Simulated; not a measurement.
## Molecular dynamics of LiH2BrO

input.yaml

```yaml
accuracy: low
crystal:
  lattice:
    - [-8.128318, 0.0, 0.0]
    - [0.0, -8.201108, 0.0]
    - [0.0, 0.0, 8.046462]
  atoms:
    - { symbol: Li, position: [0.50959883, 0.52322107, 0.00678731] }
    - { symbol: Li, position: [0.34266428, 0.46292537, 0.46457952] }
    - { symbol: Li, position: [0.01775758, 0.64630263, 0.26936368] }
    - { symbol: Li, position: [0.05472094, 0.26353193, 0.71347217] }
    - { symbol: H, position: [0.09595459, 0.67785327, 0.93002846] }
    - { symbol: H, position: [0.10889444, 0.22807712, 0.16492128] }
    - { symbol: H, position: [-0.05805935, 0.16235462, 0.41137086] }
    - { symbol: H, position: [0.05119067, 0.67491679, 0.5811307] }
    - { symbol: H, position: [0.87020738, 0.71311154, 0.48763821] }
    - { symbol: H, position: [0.91552518, 0.23877519, 0.15652165] }
    - { symbol: H, position: [0.9151839, 0.66597465, 0.95422597] }
    - { symbol: H, position: [1.10625209, 0.08583381, 0.43178151] }
    - { symbol: Br, position: [0.24893732, 0.485037, 0.15552968] }
    - { symbol: Br, position: [0.2038451, 0.54417881, 0.6801076] }
    - { symbol: Br, position: [0.71821264, 0.41463709, 0.27040321] }
    - { symbol: Br, position: [0.75150528, 0.59048577, 0.81237208] }
    - { symbol: O, position: [0.00332275, 0.74464534, -0.01903836] }
    - { symbol: O, position: [-0.00615197, 0.74233257, 0.48337571] }
    - { symbol: O, position: [0.0395101, 0.1716648, 0.47674649] }
    - { symbol: O, position: [0.01175806, 0.19455145, 1.09174273] }
    - { symbol: Li, position: [-0.02336475, -0.02489098, 0.16996862] }
    - { symbol: Li, position: [0.02542438, -0.11391279, 0.71184722] }
    - { symbol: Li, position: [0.55483574, 0.18787495, 0.17954524] }
    - { symbol: Li, position: [0.43276748, 0.77361339, 0.76790686] }
    - { symbol: H, position: [0.64060456, 0.23111033, 0.87405089] }
    - { symbol: H, position: [0.62816181, 0.76359506, -0.02560052] }
    - { symbol: H, position: [0.60083592, 0.72522297, 0.45977541] }
    - { symbol: H, position: [0.58149523, 0.25664767, 0.4961755] }
    - { symbol: H, position: [0.44824739, 0.13843743, 0.51490171] }
    - { symbol: H, position: [0.46492984, 0.87404854, 0.05454124] }
    - { symbol: H, position: [0.48039504, 0.17616985, 0.89598602] }
    - { symbol: H, position: [0.36522643, 0.76400724, 0.41789837] }
    - { symbol: Br, position: [0.71698928, 0.94760051, 0.2949674] }
    - { symbol: Br, position: [0.79524237, 0.05781351, 0.71370455] }
    - { symbol: Br, position: [0.28489772, 0.9722769, 0.2643881] }
    - { symbol: Br, position: [0.28143153, 0.03912436, 0.7928719] }
    - { symbol: O, position: [0.55488377, 0.27445432, -0.05792529] }
    - { symbol: O, position: [0.45838451, 0.2619126, 0.49133303] }
    - { symbol: O, position: [0.44905007, 0.74045484, 0.50479932] }
    - { symbol: O, position: [0.50752326, 0.77584764, 0.99645558] }
basis:
  ecutwfc: 420.0
kpoints:
  mp_grid: { grid: [1, 1, 1] }
hamiltonian:
  xc: pbe
scf:
  occupations: { method: fermi_dirac, width: 0.05 }
  lower_state_search: "off"
md:
  timestep: 0.5
  n_steps: 400
  ensemble: nvt_nose_hoover
  temperature: 1560.0
  initial_velocities: maxwell_boltzmann
  seed: 909638
  nose_hoover: { tau: 50.0, chain_length: 1 }
```

Launched with:

```bash
$ dft run input.yaml --threads 1 --pin off --max-ram 3072MiB --backend cpu --events-out ev --progress --plain --runs-dir out
```

It goes on from the last frame of an earlier run, with new velocities.

Output, in part (step lines):

```
md step     0: t =     0.00 fs  T =  1560.0 K  F+E_penalty+E_count = -28718.51690686 eV  E_kin = 7.864178 eV  conserved = -28710.65272853 eV  (9 SCF iters)
md step     1: t =     0.50 fs  T =  1585.8 K  F+E_penalty+E_count = -28718.64854542 eV  E_kin = 7.994000 eV  conserved = -28710.65454192 eV  (8 SCF iters)
md step     2: t =     1.00 fs  T =  1608.3 K  F+E_penalty+E_count = -28718.76252441 eV  E_kin = 8.107888 eV  conserved = -28710.65460371 eV  (8 SCF iters)
md step     3: t =     1.50 fs  T =  1628.2 K  F+E_penalty+E_count = -28718.86100591 eV  E_kin = 8.208042 eV  conserved = -28710.65285071 eV  (8 SCF iters)
md step     4: t =     2.00 fs  T =  1651.1 K  F+E_penalty+E_count = -28718.97402387 eV  E_kin = 8.323197 eV  conserved = -28710.65056008 eV  (8 SCF iters)
md step     5: t =     2.50 fs  T =  1683.5 K  F+E_penalty+E_count = -28719.13859133 eV  E_kin = 8.486969 eV  conserved = -28710.65109898 eV  (6 SCF iters)
md step     6: t =     3.00 fs  T =  1723.7 K  F+E_penalty+E_count = -28719.34921980 eV  E_kin = 8.689482 eV  conserved = -28710.65881525 eV  (4 SCF iters)
md step     7: t =     3.50 fs  T =  1750.7 K  F+E_penalty+E_count = -28719.50126643 eV  E_kin = 8.825748 eV  conserved = -28710.67400709 eV  (4 SCF iters)
[... lines left out ...]
```

The steps, from the saved trajectory:

```csv
time (fs),T (K),potential energy less start (eV),conserved less start (meV/atom)
0.0,1560,0.000,0.00
6.5,1671,-0.592,-0.63
13.0,1457,0.505,0.18
19.5,1494,0.296,-0.37
26.0,1434,0.636,-0.10
32.5,1456,0.585,0.14
39.0,1367,1.103,0.10
45.5,1387,1.087,-0.14
52.0,1275,1.763,-0.04
58.5,1214,2.234,0.05
65.0,1364,1.675,-0.02
71.5,1520,1.147,-0.17
78.0,1406,2.018,0.15
84.5,1463,2.003,-0.12
91.0,1528,1.995,0.03
97.5,1494,2.527,0.15
104.0,1638,2.123,-0.17
110.5,1678,2.298,0.20
117.0,1882,1.627,-0.06
123.5,1781,2.447,-0.05
130.0,1898,2.123,-0.12
136.5,1752,3.096,0.29
143.0,1699,3.535,0.20
149.5,1656,3.880,0.26
156.0,1615,4.200,0.37
162.5,1648,4.115,0.18
169.0,1710,3.870,0.05
175.5,1683,4.071,0.31
182.0,1512,4.974,0.45
188.5,1850,3.268,-0.17
195.0,1915,2.942,0.20
```

All steps were run. The conserved energy stayed within 0.79 meV per atom of its start (net change 0.45 meV per atom), so there is no drift, though single steps change it by up to 34 meV in the whole system, a sign of fast motions only just resolved. The mean temperature of the second half is 11 % above the set value. A run of 0.2 ps of so small a system gives no equilibrium averages. Limits of this set-up: coarse k mesh, low accuracy level.

Mean squared displacements from the first frame to the last, about the centre of mass: Li 3.33 Å², H 1.98 Å², Br 0.90 Å², O 0.87 Å².

Last frame:

```xyz
40
Lattice="-8.1283 0.0000 0.0000 0.0000 -8.2011 0.0000 0.0000 0.0000 8.0465" Properties=species:S:1:pos:R:3
Li -3.418 -4.055 -0.570
Li -4.254 -1.421 2.714
Li -0.660 -4.111 3.051
Li -0.224 -3.006 6.260
H -0.570 -4.926 8.472
H 0.144 -1.645 -0.363
H -0.098 -1.058 3.558
H -0.518 -6.423 2.845
H -7.555 -6.379 3.895
H -8.212 -2.439 0.846
H -7.275 -4.873 8.979
H -7.104 -1.168 4.642
Br -2.411 -3.400 1.445
Br -2.069 -5.104 5.947
Br -5.653 -4.083 2.011
Br -6.446 -4.043 5.076
O 0.176 -5.498 0.392
O 0.062 -5.643 3.233
O -0.027 -1.472 4.415
O 0.436 -2.598 8.078
Li -0.251 0.765 0.528
Li 1.844 2.276 6.602
Li -5.068 -1.443 0.114
Li -4.496 -7.084 4.845
H -5.223 -3.031 6.211
H -4.666 -7.143 -0.139
H -5.152 -5.500 3.336
H -3.103 -1.839 5.239
H -2.666 -0.894 4.189
H -3.232 -7.490 -0.283
H -4.690 -1.839 6.686
H -3.840 -5.036 3.758
Br -6.083 -8.242 2.060
Br -6.430 -0.123 6.403
Br -1.798 -7.837 2.575
Br -1.779 -0.745 7.131
O -4.536 -2.728 -1.310
O -3.457 -1.253 4.523
O -4.221 -6.007 3.427
O -3.872 -6.826 7.535
```

Run time: 6.8 min on 1 thread of AMD EPYC 9R45 96-Core Processor (Zen 5) (shared host), peak memory 0.63 GiB.
